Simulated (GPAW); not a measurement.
Here is a GPAW 26.7.0 calculation.

The input run.py:

```python
from ase.dft.bandgap import bandgap
from ase.io import read, write
from gpaw import GPAW, PW

atoms = read('POSCAR')

calc = GPAW(mode=PW(500),
            xc='GLLBSC',
            kpts={'size': (6, 6, 6), 'gamma': True},
            occupations={'name': 'fermi-dirac', 'width': 0.05},
            nbands=13,
            maxiter=120,
            txt='gpaw.txt')
atoms.calc = calc
energy = atoms.get_potential_energy()
calc.write('gs.gpw')
write('result.traj', atoms)
print('Fermi level:', round(calc.get_fermi_level(), 4), 'eV')
print(f'Gap: {bandgap(calc)[0]:.4f} eV, direct: {bandgap(calc, direct=True)[0]:.4f} eV')
```

The input POSCAR:

```
TeAs
1.0
    0.0000000000      2.9676670000      2.9676670000
    2.9676670000      0.0000000000      2.9676670000
    2.9676670000      2.9676670000      0.0000000000
Te As
1 1
Direct
    0.5000000000      0.5000000000      0.5000000000
    0.0000000000      0.0000000000      0.0000000000
```

Potentials or basis: the program's PAW data sets (release 1.2.1) made for this functional, pw.

Command:

```console
$ OMP_NUM_THREADS=1 python run.py
```

Problem. Estimate the band gap on the k mesh, Kohn-Sham part alone.

Solution. None (metal or under the smearing width).

Caveat: a model potential gives levels but no total energy. The run has no spin-orbit coupling, so splittings on Te are missing.

Timing: a run of the GLLB-SC single point behind this (2 atoms in its input) took 13 s (wall time) on one thread of Arm Neoverse V1. The host was shared, so the time is rough.
